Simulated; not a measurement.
# Ga4N4O: a series of runs, part 2 of 2

Runs on Ga4N4O, each read by itself: gap and moments.

DFT PBEsol, scalar-relativistic, plane waves, PAW.

## 3. O at a grid point over the surface, its height relaxed

The COD entry's cell or inner coordinates are ideal or old and differ from later refinements, so a difference from it is no clean test against experiment.

The input, input.yaml:

```yaml
crystal:
  lattice:
    - [3.1825784872, 0.0, 0.0]
    - [-1.5912892436, 2.7561938194, 0.0]
    - [0.0, 0.0, 23.923664853]
  atoms:
    - { symbol: "N", position: [0.3333333333, 0.6666666667, 0.1671984633] }
    - { symbol: Ga, position: [0.6666666667, 0.3333333333, 0.1939427129] }
    - { symbol: "N", position: [0.6666666667, 0.3333333333, 0.2755728723] }
    - { symbol: Ga, position: [0.3333333333, 0.6666666667, 0.3023171219] }
    - { symbol: "N", position: [0.3333333333, 0.6666666667, 0.3867061031] }
    - { symbol: Ga, position: [0.6666666667, 0.3333333333, 0.4098432338] }
    - { symbol: "N", position: [0.6666666667, 0.3333333333, 0.4955714987] }
    - { symbol: Ga, position: [0.3333333333, 0.6666666667, 0.519304418] }
    - { symbol: O, position: [0.8333333333, 1.0, 0.5707745232], spin: 2.0 }
basis:
  ecutwfc: 420
kpoints:
  mp_grid: { grid: [9, 9, 1] }
hamiltonian:
  xc: pbesol
scf:
  occupations: { method: gaussian, width: 0.05 }
output:
  forces: true
  eigenvalues: true
  populations: true
magnetization:
  spin_polarized: true
relax:
  adjacent_minimum: "off"
  f_tol: 0.025
  max_steps: 16
  constraints: [{ sites: [0, 1, 2, 3, 4, 5, 6, 7] }, { sites: [8], fix: xy }]
efield:
  axis: 3
  dipole_correction: true
  ramp_width: 0.04
```

On the command line:

```bash
$ dft run input.yaml --threads 2 --pin off --max-ram 6144MiB --backend cpu --events-out ev --progress --plain --runs-dir out
```

What it wrote:

```text
Warning: RAYON_NUM_THREADS=2 ignored (pool sized by the plan → 2); use --threads N
Engine: dft, x86_64-unknown-linux-gnu
Pseudopotentials: kind: paw
Pseudopotential: N, paw, valence charge 5, recommended cutoff 420 eV (normal), N.paw
Pseudopotential: Ga, paw, valence charge 13, recommended cutoff 420 eV (normal), Ga.paw
Pseudopotential: O, paw, valence charge 6, recommended cutoff 420 eV (normal), O.paw
Functional definition: PBEsol
  exchange = pbesol_x
  correlation = pbesol_c
Crystal: 9 atoms, lattice volume = 209.854 Å³
Basis set: ecut = 420 eV, 4111 PW (Γ), exchange–correlation on 48×48×320 points (8 copies of the dense FFT grid, shifted against one another)
Bands: 49, of which v1, the nominal top of the filled ones, is band 39 counted from 1 (38 counted from 0)
Symmetry: 1 space group operations
k-points: 41 of 81 (time reversal used)
Non-local potential: N, projectors of the file, l = 0: 2, l = 1: 2, l = 2: 1
Non-local potential: Ga, projectors of the file, l = 0: 2, l = 1: 2, l = 2: 3, l = 3: 1
Non-local potential: O, projectors of the file, l = 0: 2, l = 1: 2, l = 2: 1
PAW form: soft (Blöchl's): semilocal exchange-correlation on the pseudo side does not see the compensation charge
PAW frozen core: N, regenerated for the run's functional, and the local potential with it (the file was generated under x = pbe(κ = 0.804, μ = 0.2195149727645171), c = pbe(β = 0.06672455060314922))
PAW frozen core: Ga, regenerated for the run's functional, and the local potential with it (the file was generated under x = pbe(κ = 0.804, μ = 0.2195149727645171), c = pbe(β = 0.06672455060314922))
PAW frozen core: O, regenerated for the run's functional, and the local potential with it (the file was generated under x = pbe(κ = 0.804, μ = 0.2195149727645171), c = pbe(β = 0.06672455060314922))
PAW one-centre angular grid: N, 110 points (default); XC on 64 Gauss nodes
PAW one-centre angular grid: Ga, 590 points (default); XC on 64 Gauss nodes
PAW one-centre angular grid: O, 110 points (default); XC on 64 Gauss nodes
Initial density: superposition of atomic densities (neutral atoms: chi_scale 0, normalization atom)
Starting moments: Σ|m| = 2 μB on 1 of 9 sites
Initial wavefunctions: pseudopotential atomic-orbital guess
Functional: x = pbesol(κ = 0.804, μ = 0.12345679012345678), c = pbesol(β = 0.046)
SCF iter   1: F=—  HF=-17052.534659 eV  |F-HF|=—  |Δ(HF+E_count)|=         —  Δρ=5.46e-2 (↑5.46e-2 ↓5.24e-2)  dr2=4.95e1  dr2_m=2.58e-1  M=2.000 μB ∫|m|=2.053 μB  β_m=0.30  ethr=3.10e-3  p=-0.000 e·Å  D=-1.52e-6 V/Å  ΔV_dip=0.00 eV  dr2_dipole=1.79e1  V_vac-E_F(+/−)=9.50/9.50 eV  ⟨swp⟩=7.7  Hψ=17899  notcnv=0  defer=27
efield: sawtooth ramp at fractional position 0.8490 (placed from the atoms, in the widest stretch of the axis that holds none; the zero of the levels goes with the place), width 0.0400; the density the first Hamiltonian is built on has a dipole p = -0.000 e·Å; the dipole correction subtracts the counter field D = -1.52e-6 V/Å, which shifts the + side's vacuum level by +0.00 eV against the − side's; the planar-averaged density in the ramp window peaks in size at 9.3e-6 e/Å³
preconditioner: auto → LDOS  [metal: Δε(μ)=0.032 eV  Ē_g=15.438 eV  σ=0.050 eV  W_gap=0.35  n_scr=34 (ndim 8)  ℏωp=22.6 eV  f_vac=0.490  D(μ)=1.89/eV (n_scr^D=8)]
spin=Collinear: LDOS preconditioning applied to the charge; magnetization (m = ρ↑ − ρ↓) channel mixes plain (no charge-response kernel on spin).
SCF iter   2: F=—  HF=-17094.174430 eV  |F-HF|=—  |Δ(HF+E_count)|=    4.16e1  Δρ=1.10e-1 (↑8.43e-2 ↓1.10e-1)  dr2=1.38e3  dr2_m=2.50e0  M=0.265 μB ∫|m|=0.439 μB  β_m=0.30  ethr=3.10e-3  p=0.764 e·Å  D=6.59e-1 V/Å  ΔV_dip=-15.76 eV  dr2_dipole=8.25e2  V_vac-E_F(+/−)=1.27/17.03 eV  ⟨swp⟩=8.1  Hψ=11966  notcnv=0  defer=299  κ⁻¹=1.0e0(r=1)
SCF iter   3: F=—  HF=-17047.578269 eV  |F-HF|=—  |Δ(HF+E_count)|=    4.66e1  Δρ=3.64e-2 (↑2.64e-2 ↓3.64e-2)  dr2=1.02e1  dr2_m=4.28e-1  M=0.959 μB ∫|m|=1.146 μB  β_m=0.30  ethr=3.10e-3  p=-0.045 e·Å  D=-3.87e-2 V/Å  ΔV_dip=0.93 eV  dr2_dipole=2.19e0  V_vac-E_F(+/−)=9.36/8.44 eV  ⟨swp⟩=4.4  Hψ=9827  notcnv=0  defer=351  κ⁻¹=2.3e-3(r=2)
SCF iter   4: F=—  HF=-17046.706781 eV  |F-HF|=—  |Δ(HF+E_count)|=   8.71e-1  Δρ=2.28e-2 (↑1.65e-2 ↓2.28e-2)  dr2=4.23e0  dr2_m=1.90e-1  M=0.955 μB ∫|m|=1.318 μB  β_m=0.30  ethr=3.10e-3  p=-0.027 e·Å  D=-2.34e-2 V/Å  ΔV_dip=0.56 eV  dr2_dipole=7.75e-1  V_vac-E_F(+/−)=9.06/8.50 eV  ⟨swp⟩=2.3  Hψ=6065  notcnv=0  defer=336  κ⁻¹=2.4e-4(r=3)
SCF iter   5: F=—  HF=-17046.288447 eV  |F-HF|=—  |Δ(HF+E_count)|=   4.18e-1  Δρ=1.80e-2 (↑1.41e-2 ↓1.80e-2)  dr2=6.45e0  dr2_m=1.03e-1  M=1.579 μB ∫|m|=1.702 μB  β_m=1.00  ethr=3.10e-3  p=-0.007 e·Å  D=-6.22e-3 V/Å  ΔV_dip=0.15 eV  dr2_dipole=3.71e0  V_vac-E_F(+/−)=8.49/8.35 eV  ⟨swp⟩=2.7  Hψ=6309  notcnv=0  defer=279  κ⁻¹=3.5e-5(r=4)
SCF iter   6: F=—  HF=-17046.239371 eV  |F-HF|=—  |Δ(HF+E_count)|=   4.91e-2  Δρ=2.09e-2 (↑1.35e-2 ↓2.09e-2)  dr2=8.73e0  dr2_m=3.30e-1  M=0.550 μB ∫|m|=1.414 μB  β_m=0.30  ethr=3.10e-3  p=0.009 e·Å  D=7.41e-3 V/Å  ΔV_dip=-0.18 eV  dr2_dipole=5.82e0  V_vac-E_F(+/−)=7.91/8.08 eV  ⟨swp⟩=2.2  Hψ=5234  notcnv=0  defer=280  κ⁻¹=2.7e-5(r=5)
SCF iter   7: F=—  HF=-17046.248997 eV  |F-HF|=—  |Δ(HF+E_count)|=   9.63e-3  Δρ=1.66e-2 (↑1.58e-2 ↓1.66e-2)  dr2=6.33e0  dr2_m=3.50e-1  M=0.185 μB ∫|m|=1.814 μB  β_m=0.30  ethr=3.10e-3  p=0.004 e·Å  D=3.87e-3 V/Å  ΔV_dip=-0.09 eV  dr2_dipole=4.32e0  V_vac-E_F(+/−)=7.85/7.94 eV  ⟨swp⟩=1.3  Hψ=4594  notcnv=0  defer=269  κ⁻¹=5.3e-6(r=6)
SCF iter   8: F=—  HF=-17046.329760 eV  |F-HF|=—  |Δ(HF+E_count)|=   8.08e-2  Δρ=1.43e-2 (↑1.43e-2 ↓1.42e-2)  dr2=6.93e0  dr2_m=2.24e-1  M=0.128 μB ∫|m|=1.842 μB  β_m=0.30  ethr=3.10e-3  p=-0.000 e·Å  D=-1.04e-4 V/Å  ΔV_dip=0.00 eV  dr2_dipole=4.79e0  V_vac-E_F(+/−)=7.73/7.73 eV  ⟨swp⟩=1.0  Hψ=3827  notcnv=0  defer=268  κ⁻¹=6.0e-7(r=7)
SCF iter   9: F=—  HF=-17046.366382 eV  |F-HF|=—  |Δ(HF+E_count)|=   3.66e-2  Δρ=1.43e-2 (↑1.43e-2 ↓1.24e-2)  dr2=6.72e0  dr2_m=1.73e-1  M=-0.010 μB ∫|m|=1.967 μB  β_m=0.30  ethr=3.10e-3  p=-0.007 e·Å  D=-6.16e-3 V/Å  ΔV_dip=0.15 eV  dr2_dipole=4.65e0  V_vac-E_F(+/−)=7.73/7.58 eV  ⟨swp⟩=1.1  Hψ=4040  notcnv=0  defer=268
Mixer restart at iter 9: flushing history
spin-set hold released at iteration 9 (site moments contracting): the magnetisation degrees of freedom join the quasi-Newton model from the next iteration; the mixer history was flushed
SCF iter  10: F=—  HF=-17046.273183 eV  |F-HF|=—  |Δ(HF+E_count)|=   9.32e-2  Δρ=1.15e-2 (↑1.15e-2 ↓7.71e-3)  dr2=4.40e0  dr2_m=8.84e-2  M=0.040 μB ∫|m|=2.015 μB  β_m=0.65  ethr=3.10e-3  p=-0.031 e·Å  D=-2.68e-2 V/Å  ΔV_dip=0.64 eV  dr2_dipole=3.08e0  V_vac-E_F(+/−)=8.05/7.40 eV  ⟨swp⟩=1.6  Hψ=4236  notcnv=0  defer=276
density mixer auto → msr1: a metal under ldos (density of states about μ 0.79 of a free-electron gas's, 34 screened modes)
SCF iter  11: F=—  HF=-17046.592471 eV  |F-HF|=—  |Δ(HF+E_count)|=   3.19e-1  Δρ=3.60e-2 (↑2.55e-2 ↓3.60e-2)  dr2=2.63e1  dr2_m=1.05e0  M=2.000 μB ∫|m|=2.300 μB  β_m=0.82  ethr=3.10e-3  p=-0.110 e·Å  D=-9.48e-2 V/Å  ΔV_dip=2.27 eV  dr2_dipole=1.78e1  V_vac-E_F(+/−)=8.50/6.24 eV  ⟨swp⟩=2.8  Hψ=5305  notcnv=0  defer=332  recentre
SCF iter  12: F=—  HF=-17046.288297 eV  |F-HF|=—  |Δ(HF+E_count)|=   3.04e-1  Δρ=1.06e-2 (↑1.03e-2 ↓1.06e-2)  dr2=3.86e0  dr2_m=1.01e-1  M=0.129 μB ∫|m|=2.020 μB  β_m=0.63  ethr=3.10e-3  p=-0.039 e·Å  D=-3.32e-2 V/Å  ΔV_dip=0.79 eV  dr2_dipole=2.68e0  V_vac-E_F(+/−)=7.99/7.20 eV  ⟨swp⟩=2.4  Hψ=5368  notcnv=0  defer=296
SCF iter  13: F=—  HF=-17046.263983 eV  |F-HF|=—  |Δ(HF+E_count)|=   2.43e-2  Δρ=8.71e-3 (↑7.63e-3 ↓8.71e-3)  dr2=1.91e0  dr2_m=6.55e-2  M=0.257 μB ∫|m|=2.052 μB  β_m=0.57  ethr=3.10e-3  p=-0.044 e·Å  D=-3.78e-2 V/Å  ΔV_dip=0.90 eV  dr2_dipole=1.34e0  V_vac-E_F(+/−)=8.04/7.13 eV  ⟨swp⟩=1.2  Hψ=4309  notcnv=0  defer=287
SCF iter  14: F=—  HF=-17046.271502 eV  |F-HF|=—  |Δ(HF+E_count)|=   7.52e-3  Δρ=1.41e-2 (↑1.16e-2 ↓1.41e-2)  dr2=5.91e0  dr2_m=1.70e-1  M=1.331 μB ∫|m|=2.126 μB  β_m=0.47  ethr=2.44e-3  p=-0.070 e·Å  D=-5.99e-2 V/Å  ΔV_dip=1.43 eV  dr2_dipole=4.01e0  V_vac-E_F(+/−)=8.25/6.81 eV  ⟨swp⟩=1.6  Hψ=4028  notcnv=0  defer=301  recentre
SCF iter  15: F=—  HF=-17046.245731 eV  |F-HF|=—  |Δ(HF+E_count)|=   2.58e-2  Δρ=1.74e-3 (↑1.71e-3 ↓1.74e-3)  dr2=1.38e-1  dr2_m=2.56e-3  M=0.530 μB ∫|m|=2.074 μB  β_m=0.51  ethr=2.44e-3  p=-0.056 e·Å  D=-4.86e-2 V/Å  ΔV_dip=1.16 eV  dr2_dipole=9.88e-2  V_vac-E_F(+/−)=8.13/6.97 eV  ⟨swp⟩=1.3  Hψ=4577  notcnv=0  defer=301
SCF iter  16: F=—  HF=-17046.241214 eV  |F-HF|=—  |Δ(HF+E_count)|=   4.52e-3  Δρ=3.28e-3 (↑2.68e-3 ↓3.28e-3)  dr2=3.35e-1  dr2_m=8.96e-3  M=0.469 μB ∫|m|=2.073 μB  β_m=0.51  ethr=1.76e-4  p=-0.055 e·Å  D=-4.74e-2 V/Å  ΔV_dip=1.13 eV  dr2_dipole=2.37e-1  V_vac-E_F(+/−)=8.11/6.97 eV  ⟨swp⟩=2.1  Hψ=6228  notcnv=0  defer=337
SCF iter  17: F=—  HF=-17046.239276 eV  |F-HF|=—  |Δ(HF+E_count)|=   1.94e-3  Δρ=6.91e-4 (↑4.52e-4 ↓6.91e-4)  dr2=8.87e-3  dr2_m=2.36e-4  M=0.612 μB ∫|m|=2.076 μB  β_m=0.45  ethr=1.76e-4  p=-0.059 e·Å  D=-5.08e-2 V/Å  ΔV_dip=1.22 eV  dr2_dipole=5.99e-3  V_vac-E_F(+/−)=8.14/6.92 eV  ⟨swp⟩=1.1  Hψ=3720  notcnv=0  defer=337
SCF iter  18: F=—  HF=-17046.238875 eV  |F-HF|=—  |Δ(HF+E_count)|=   4.02e-4  Δρ=5.63e-4 (↑5.63e-4 ↓5.29e-4)  dr2=5.87e-3  dr2_m=3.10e-4  M=0.656 μB ∫|m|=2.077 μB  β_m=0.72  ethr=1.14e-5  p=-0.061 e·Å  D=-5.22e-2 V/Å  ΔV_dip=1.25 eV  dr2_dipole=3.64e-3  V_vac-E_F(+/−)=8.14/6.89 eV  ⟨swp⟩=1.5  Hψ=4441  notcnv=0  defer=337
SCF iter  19: F=—  HF=-17046.238936 eV  |F-HF|=—  |Δ(HF+E_count)|=   6.14e-5  Δρ=3.98e-4 (↑3.98e-4 ↓3.95e-4)  dr2=4.32e-3  dr2_m=1.36e-4  M=0.654 μB ∫|m|=2.077 μB  β_m=0.74  ethr=7.53e-6  p=-0.061 e·Å  D=-5.23e-2 V/Å  ΔV_dip=1.25 eV  dr2_dipole=2.82e-3  V_vac-E_F(+/−)=8.15/6.90 eV  ⟨swp⟩=1.0  Hψ=3763  notcnv=0  defer=337
SCF iter  20: F=—  HF=-17046.238983 eV  |F-HF|=—  |Δ(HF+E_count)|=   4.70e-5  Δρ=5.25e-4 (↑4.56e-4 ↓5.25e-4)  dr2=8.00e-3  dr2_m=2.13e-4  M=0.661 μB ∫|m|=2.077 μB  β_m=0.85  ethr=5.54e-6  p=-0.061 e·Å  D=-5.26e-2 V/Å  ΔV_dip=1.26 eV  dr2_dipole=5.49e-3  V_vac-E_F(+/−)=8.15/6.89 eV  ⟨swp⟩=1.0  Hψ=3713  notcnv=0  defer=337
SCF iter  21: F=—  HF=-17046.238948 eV  |F-HF|=—  |Δ(HF+E_count)|=   3.50e-5  Δρ=2.63e-4 (↑2.37e-4 ↓2.63e-4)  dr2=1.96e-3  dr2_m=5.23e-5  M=0.648 μB ∫|m|=2.077 μB  β_m=0.64  ethr=5.54e-6  p=-0.061 e·Å  D=-5.25e-2 V/Å  ΔV_dip=1.26 eV  dr2_dipole=1.34e-3  V_vac-E_F(+/−)=8.14/6.89 eV  ⟨swp⟩=1.0  Hψ=3685  notcnv=0  defer=337
SCF iter  22: F=-17046.238923 eV  HF=-17046.238940 eV  |F-HF|=1.71e-5  |Δ(HF+E_count)|=   8.41e-6  Δρ=3.08e-5 (↑2.85e-5 ↓3.08e-5)  dr2=1.46e-5  dr2_m=5.90e-7  M=0.634 μB ∫|m|=2.077 μB  ethr=2.00e-8  p=-0.061 e·Å  D=-5.23e-2 V/Å  ΔV_dip=1.25 eV  dr2_dipole=7.72e-6  V_vac-E_F(+/−)=8.14/6.89 eV  ⟨swp⟩=16.1  Hψ=23174  notcnv=0
SCF 1 converged in 22 iterations: F = -17046.238923 eV  dr2 = 1.46e-5
relax step   1: F+E_penalty+E_count = -17046.23892256 eV  Δ(F+E_penalty+E_count) = +0.000e0 eV  max|allowed force component| = 3.262e-1 eV/Å  Δτ_max = 0.0000 Å  (22 SCF iters, dr2 threshold 1.56e-5 eV, accepted)
[... 21 lines left out ...]
relax step   2: F+E_penalty+E_count = -17046.24305874 eV  Δ(F+E_penalty+E_count) = -4.136e-3 eV  max|allowed force component| = 2.023e-1 eV/Å  Δτ_max = 0.0156 Å  (12 SCF iters, dr2 threshold 6.65e-6 eV, accepted)
[... 20 lines left out ...]
relax step   3: F+E_penalty+E_count = -17046.24574231 eV  Δ(F+E_penalty+E_count) = -2.684e-3 eV  max|allowed force component| = 7.207e-3 eV/Å  Δτ_max = 0.0259 Å  (14 SCF iters, dr2 threshold 2.56e-6 eV, accepted)
[... 13 lines left out ...]
relax step   4: F+E_penalty+E_count = -17046.24574309 eV  Δ(F+E_penalty+E_count) = -7.810e-7 eV  max|allowed force component| = 7.171e-3 eV/Å  Δτ_max = 0.0000 Å  (6 SCF iters, accepted)
SCF converged after 6 iterations
Magnetization: 0.6389 μB (39.3195 up, 38.6805 down)
Absolute magnetization: 2.0822 μB (∫|ρ↑−ρ↓|, with the PAW one-centre terms)
Spin contamination: 0.6842 ħ² per cell (⟨S²⟩ above its minimum at these occupations)
Per-site moments (μB) at R_I (Å): [(-0.44494914967587423, 0.8025896261202754), (-0.009564139818321332, 0.8025896261202754), (-0.03861309037957474, 0.8025896261202753), (-0.00043331679289996026, 0.8025896261202753), (0.022059527270186126, 0.7915979779663004), (0.007067085500028836, 0.7915979779663004), (0.24582863995878923, 0.7933138536653179), (0.006894674602760008, 0.7815476779457502), (0.8184202729664589, 0.7815476779457502)]
Free energy (F): -17046.245743 eV
Harris-Foulkes:  -17046.245743 eV  (|F-HF|=3.42e-8)
Internal energy: -17046.234868 eV  (E = F + TS)
E sigma→0 (E₀):  -17046.240306 eV
Entropy (-TS):   -0.010875 eV (-1.208 meV/atom)
Fermi energy:    0.435143 eV
Dipole field:    D = -0.053568 V/Å  (p = -0.062124 e·Å, saw-weighted, corrected)
Work function:   Φ+ = 8.1713 eV   Φ− = 6.8899 eV
Levels:          The Fermi level and band energies are counted from a zero that moves with the ramp; work functions are not
--- Per-component energies (eV) ---
  E_band       = -743.183189
  E_kinetic    = 1152.264235
  E_local      = -81486.941207  (includes V_loc(G=0)·N_el)
  E_nonlocal   = 1953.088150
  E_hartree    = 40023.002183
  E_xc         = -579.296416
  E_vxc        = -623.111490  (∫ρ·V_xc dr)
  E_paw        = -8455.832662  (= ΣΔE_a)
  E_vpaw       = -1784.247943  (= ΣTr[D̂ρ^β])
  E_aug_tail   = 0.002403  (compensation charges beyond the density's cutoff)
  E_efield     = 0.001664  (sawtooth field / dipole correction)
  E_vefield    = -0.240601  (∫n·V_field dr)
  E_ewald      = 30343.877187
  E_core_change = 3.599594  (= ΣΔE_core)
  E_smearing   = -0.010875  (= −TS)
  E_closure    = 0.000000  (closes the sum)
  Σ components = -17046.245743   (vs F -17046.245743, Δ=0.00e0)
--- Forces (eV/Å), atoms counted from 1 ---
  atom   1  N     -0.00052673    -0.00021967     1.66234626
  atom   2  Ga     0.00056627    -0.00019209    -2.07040405
  atom   3  N      0.00014013    -0.00086145     0.76675919
  atom   4  Ga     0.00544178    -0.00557228     0.02261882
  atom   5  N      0.01273726    -0.02033053    -1.05099254
  atom   6  Ga     0.10035713    -0.05404927     1.26315190
  atom   7  N      0.03338017     0.24103159    -2.54543166
  atom   8  Ga    -0.38136539    -0.65359486     1.94475930
  atom   9  O      0.22926701     0.49378985     0.00717051
  max |Σ_I F_I| component: 2.23e-5 eV/Å
--- Band table (eV; the first three rows and the last of 82) ---
  k-point 0 ↑: bands = ["-17.6013", "-16.0536", "-15.5310", "-14.7975", "-14.1132", "-13.7355", "-13.7330", "-13.6922", "-13.6918", "-13.5649", "-13.4562", "-13.4530", "-13.4062", "-13.4046", "-13.0913", "-12.9424", "-12.9046", "-12.9046", "-12.8516", "-12.6611", "-12.6492", "-12.6491", "-12.6201", "-12.2884", "-11.7977", "-6.2994", "-4.3735", "-2.7068", "-1.4170", "-1.2456", "-1.0952", "-1.0463", "-0.8564", "-0.6211", "-0.6079", "-0.0759", "-0.0489", "0.2707", "0.7111", "0.7112", "2.6626", "3.7941", "4.3405", "4.8480", "7.1031", "7.2652", "8.2057", "8.4751", "8.9001"]
[... 3 lines left out ...]
--- Relaxed structure (4 steps of the walk, 4 accepted, 0 SCFs on fresh bases) ---
  F+E_penalty+E_count = -17046.24574309 eV   max|allowed force component| = 7.171e-3 eV/Å
  atoms:
    - { symbol: N, position: [0.3333333333, 0.6666666667, 0.1671984633] }
    - { symbol: Ga, position: [0.6666666666999999, 0.33333333330000003, 0.1939427129] }
    - { symbol: N, position: [0.6666666666999999, 0.33333333330000003, 0.2755728723] }
    - { symbol: Ga, position: [0.3333333333, 0.6666666667, 0.3023171219] }
    - { symbol: N, position: [0.3333333333, 0.6666666667, 0.3867061031] }
    - { symbol: Ga, position: [0.6666666666999999, 0.33333333330000003, 0.4098432338] }
    - { symbol: N, position: [0.6666666666999999, 0.33333333330000003, 0.4955714987] }
    - { symbol: Ga, position: [0.3333333333, 0.6666666667, 0.5193044180000002] }
    - { symbol: O, position: [0.8333333333, 1.0, 0.5725107551713668] }
--- Löwdin populations: 9 sites ---
  site symbol       q [e]    m [muB]
     0      N      5.5298    -0.6432
     1     Ga     12.2466     0.0336
     2      N      5.7118    -0.0510
     3     Ga     12.2611     0.0044
     4      N      5.7043     0.0282
     5     Ga     12.2518     0.0155
     6      N      5.6377     0.3148
     7     Ga     12.1201    -0.0570
     8      O      6.3240     0.9959
  spilling = 0.002728 (of n_electrons = 78.000000)
```

Caution: the run may have ended on a state that is not the lowest.

Run time: 1.9 min. Hardware: 2 threads of Intel Xeon 6975P-C (Granite Rapids), shared host; peak memory 0.94 GiB.

## 4. The runs at a glance

The summary covers parts 1 to 2.

| step | level | gap on the mesh (eV) | largest spin moment (μB) | time |
| --- | --- | --- | --- | --- |
| 2 | PBEsol, scalar-relativistic | metal | 0.98 | 92 s |
| 3 | PBEsol, scalar-relativistic | metal | 0.82 | 1.9 min |

A relaxation can end in another state than it starts from.

Each row holds for the state that its run reached, which need not be the ground state, so the rows aren't joined into a trend here.
